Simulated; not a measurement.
# SnO2: N on a O site

What does N on a O site do to the electrons of SnO2 (I4_1/amd host)? The defect is relaxed in a supercell and its densities are compared with the perfect crystal's.

Computed with an electronic-structure code (DFT PBE, scalar-relativistic, plane waves, PAW, unless a step's input says otherwise).

## 1. The starting structure

The structure is tetragonal, space group I4_1/amd (No. 141). Conventional cell: a = 4.000 Å, b = 4.000 Å, c = 10.247 Å, α = 90.00°, β = 90.00°, γ = 90.00°. Around Sn (site symmetry -4m2) lie 6 O at 2.06 to 2.09 Å. O (site symmetry 2mm) is surrounded by 3 Sn at 2.06 to 2.09 Å.

Coordinates:

```
CELL_PARAMETERS angstrom
6.00021 -2.00007 -5.12368
-2.00007 6.00021 -5.12368
8.00027 8.00027 0.00000
ATOMIC_POSITIONS crystal
Sn 0.62500 0.87500 0.25000
Sn 0.12500 0.37500 0.25000
Sn 0.37500 0.12500 0.50000
Sn 0.87500 0.62500 0.50000
Sn 0.12500 0.37500 0.75000
Sn 0.62500 0.87500 0.75000
Sn 0.87500 0.62500 0.00000
Sn 0.37500 0.12500 0.00000
Sn 0.00000 0.00000 0.00000
Sn 0.50000 0.50000 0.00000
Sn 0.75000 0.25000 0.25000
Sn 0.25000 0.75000 0.25000
Sn 0.50000 0.50000 0.50000
Sn 0.00000 0.00000 0.50000
Sn 0.25000 0.75000 0.75000
Sn 0.75000 0.25000 0.75000
O 0.20348 0.20348 0.39826
O 0.70348 0.70348 0.39826
O 0.95348 0.45348 0.64826
O 0.45348 0.95348 0.64826
O 0.70348 0.70348 0.89826
O 0.20348 0.20348 0.89826
O 0.45348 0.95348 0.14826
O 0.95348 0.45348 0.14826
O 0.42152 0.67152 0.35174
O 0.92152 0.17152 0.35174
O 0.17152 0.92152 0.60174
O 0.67152 0.42152 0.60174
O 0.92152 0.17152 0.85174
O 0.42152 0.67152 0.85174
O 0.67152 0.42152 0.10174
O 0.17152 0.92152 0.10174
O 0.79652 0.79652 0.10174
O 0.29652 0.29652 0.10174
O 0.54652 0.04652 0.35174
O 0.04652 0.54652 0.35174
O 0.29652 0.29652 0.60174
O 0.79652 0.79652 0.60174
O 0.04652 0.54652 0.85174
O 0.54652 0.04652 0.85174
O 0.82848 0.07848 0.14826
O 0.32848 0.57848 0.14826
O 0.57848 0.32848 0.39826
O 0.07848 0.82848 0.39826
O 0.32848 0.57848 0.64826
O 0.82848 0.07848 0.64826
O 0.07848 0.82848 0.89826
O 0.57848 0.32848 0.89826
```

The runs take a perfect supercell of 48 atoms; the defect goes to fractional position (0.203, 0.203, 0.398).

## 2. The perfect supercell

File input.yaml:

```yaml
crystal:
  lattice:
    - [6.000206, -2.000069, -5.123679]
    - [-2.000069, 6.000206, -5.123679]
    - [8.000274, 8.000274, -1.0e-06]
  atoms:
    - { symbol: Sn, position: [0.625, 0.875, 0.25] }
    - { symbol: Sn, position: [0.125, 0.375, 0.25] }
    - { symbol: Sn, position: [0.375, 0.125, 0.5] }
    - { symbol: Sn, position: [0.875, 0.625, 0.5] }
    - { symbol: Sn, position: [0.125, 0.375, 0.75] }
    - { symbol: Sn, position: [0.625, 0.875, 0.75] }
    - { symbol: Sn, position: [0.875, 0.625, 0.0] }
    - { symbol: Sn, position: [0.375, 0.125, 0.0] }
    - { symbol: Sn, position: [0.0, 0.0, 0.0] }
    - { symbol: Sn, position: [0.5, 0.5, 0.0] }
    - { symbol: Sn, position: [0.75, 0.25, 0.25] }
    - { symbol: Sn, position: [0.25, 0.75, 0.25] }
    - { symbol: Sn, position: [0.5, 0.5, 0.5] }
    - { symbol: Sn, position: [0.0, 0.0, 0.5] }
    - { symbol: Sn, position: [0.25, 0.75, 0.75] }
    - { symbol: Sn, position: [0.75, 0.25, 0.75] }
    - { symbol: O, position: [0.203478, 0.203478, 0.398261] }
    - { symbol: O, position: [0.703478, 0.703478, 0.398261] }
    - { symbol: O, position: [0.953478, 0.453478, 0.648261] }
    - { symbol: O, position: [0.453478, 0.953478, 0.648261] }
    - { symbol: O, position: [0.703478, 0.703478, 0.898261] }
    - { symbol: O, position: [0.203478, 0.203478, 0.898261] }
    - { symbol: O, position: [0.453478, 0.953478, 0.148261] }
    - { symbol: O, position: [0.953478, 0.453478, 0.148261] }
    - { symbol: O, position: [0.421522, 0.671522, 0.351739] }
    - { symbol: O, position: [0.921522, 0.171522, 0.351739] }
    - { symbol: O, position: [0.171522, 0.921522, 0.601739] }
    - { symbol: O, position: [0.671522, 0.421522, 0.601739] }
    - { symbol: O, position: [0.921522, 0.171522, 0.851739] }
    - { symbol: O, position: [0.421522, 0.671522, 0.851739] }
    - { symbol: O, position: [0.671522, 0.421522, 0.101739] }
    - { symbol: O, position: [0.171522, 0.921522, 0.101739] }
    - { symbol: O, position: [0.796522, 0.796522, 0.101739] }
    - { symbol: O, position: [0.296522, 0.296522, 0.101739] }
    - { symbol: O, position: [0.546522, 0.046522, 0.351739] }
    - { symbol: O, position: [0.046522, 0.546522, 0.351739] }
    - { symbol: O, position: [0.296522, 0.296522, 0.601739] }
    - { symbol: O, position: [0.796522, 0.796522, 0.601739] }
    - { symbol: O, position: [0.046522, 0.546522, 0.851739] }
    - { symbol: O, position: [0.546522, 0.046522, 0.851739] }
    - { symbol: O, position: [0.828478, 0.078478, 0.148261] }
    - { symbol: O, position: [0.328478, 0.578478, 0.148261] }
    - { symbol: O, position: [0.578478, 0.328478, 0.398261] }
    - { symbol: O, position: [0.078478, 0.828478, 0.398261] }
    - { symbol: O, position: [0.328478, 0.578478, 0.648261] }
    - { symbol: O, position: [0.828478, 0.078478, 0.648261] }
    - { symbol: O, position: [0.078478, 0.828478, 0.898261] }
    - { symbol: O, position: [0.578478, 0.328478, 0.898261] }
basis:
  ecutwfc: 420
  fft_grid_basis: typed
kpoints:
  mp_grid: { grid: [2, 2, 1] }
hamiltonian:
  xc: pbe
  pseudopotentials: { kind: paw }
scf:
  occupations: { method: gaussian, width: 0.05 }
output:
  forces: true
  stress: false
  eigenvalues: true
  bader: false
  write_density: true
  volumetric_format: npy
```

Launch:

```console
dft run input.yaml --threads 4 --pin off --max-ram 10240MiB --backend cpu --events-out ev --progress --plain --runs-dir out
```

Standard output (excerpt; [...] marks lines left out):

```text
Warning: RAYON_NUM_THREADS=4 ignored (pool sized by the plan → 4); use --threads N
[...]
Pseudopotentials: kind: paw
Pseudopotential: Sn, paw, valence charge 14, recommended cutoff 420 eV (normal), Sn.paw
Pseudopotential: O, paw, valence charge 6, recommended cutoff 420 eV (normal), O.paw
Functional definition: PBE
[...]
Crystal: 48 atoms, lattice volume = 655.876 Å³
Basis set: ecut = 420 eV, 12805 PW (Γ), exchange–correlation on 120×120×160 points (8 copies of the dense FFT grid, shifted against one another)
Bands: 256, of which v1, the nominal top of the filled ones, is band 208 counted from 1 (207 counted from 0)
Symmetry: 32 space group operations
[...]
SCF iter   6: F=-114540.520477 eV  HF=-114540.520477 eV  |F-HF|=3.23e-9  |Δ(HF+E_count)|=   8.80e-7  Δρ=2.58e-6  dr2=4.53e-8  ethr=2.40e-11  ⟨swp⟩=12.0  Hψ=3243  notcnv=0
[...]
SCF converged after 6 iterations
Free energy (F): -114540.520477 eV
[...]
E sigma→0 (E₀):  -114540.520477 eV
Fermi energy:    7.814092 eV
[...]
--- Forces (eV/Å), atoms counted from 1 ---
  atom   1  Sn    -0.00000068     0.00000068     0.00000000
  atom   2  Sn    -0.00000068     0.00000068     0.00000000
  atom   3  Sn    -0.00000068     0.00000068     0.00000000
  atom   4  Sn    -0.00000068     0.00000068     0.00000000
  atom   5  Sn    -0.00000068     0.00000068     0.00000000
  atom   6  Sn    -0.00000068     0.00000068     0.00000000
  atom   7  Sn    -0.00000068     0.00000068     0.00000000
  atom   8  Sn    -0.00000068     0.00000068     0.00000000
[...]
--- Band table (eV) ---
[...]
```

Wall time 7.2 s (4 threads of Arm Neoverse V2, shared host); peak memory 2.4 GiB.

[end of part 1 of 4]
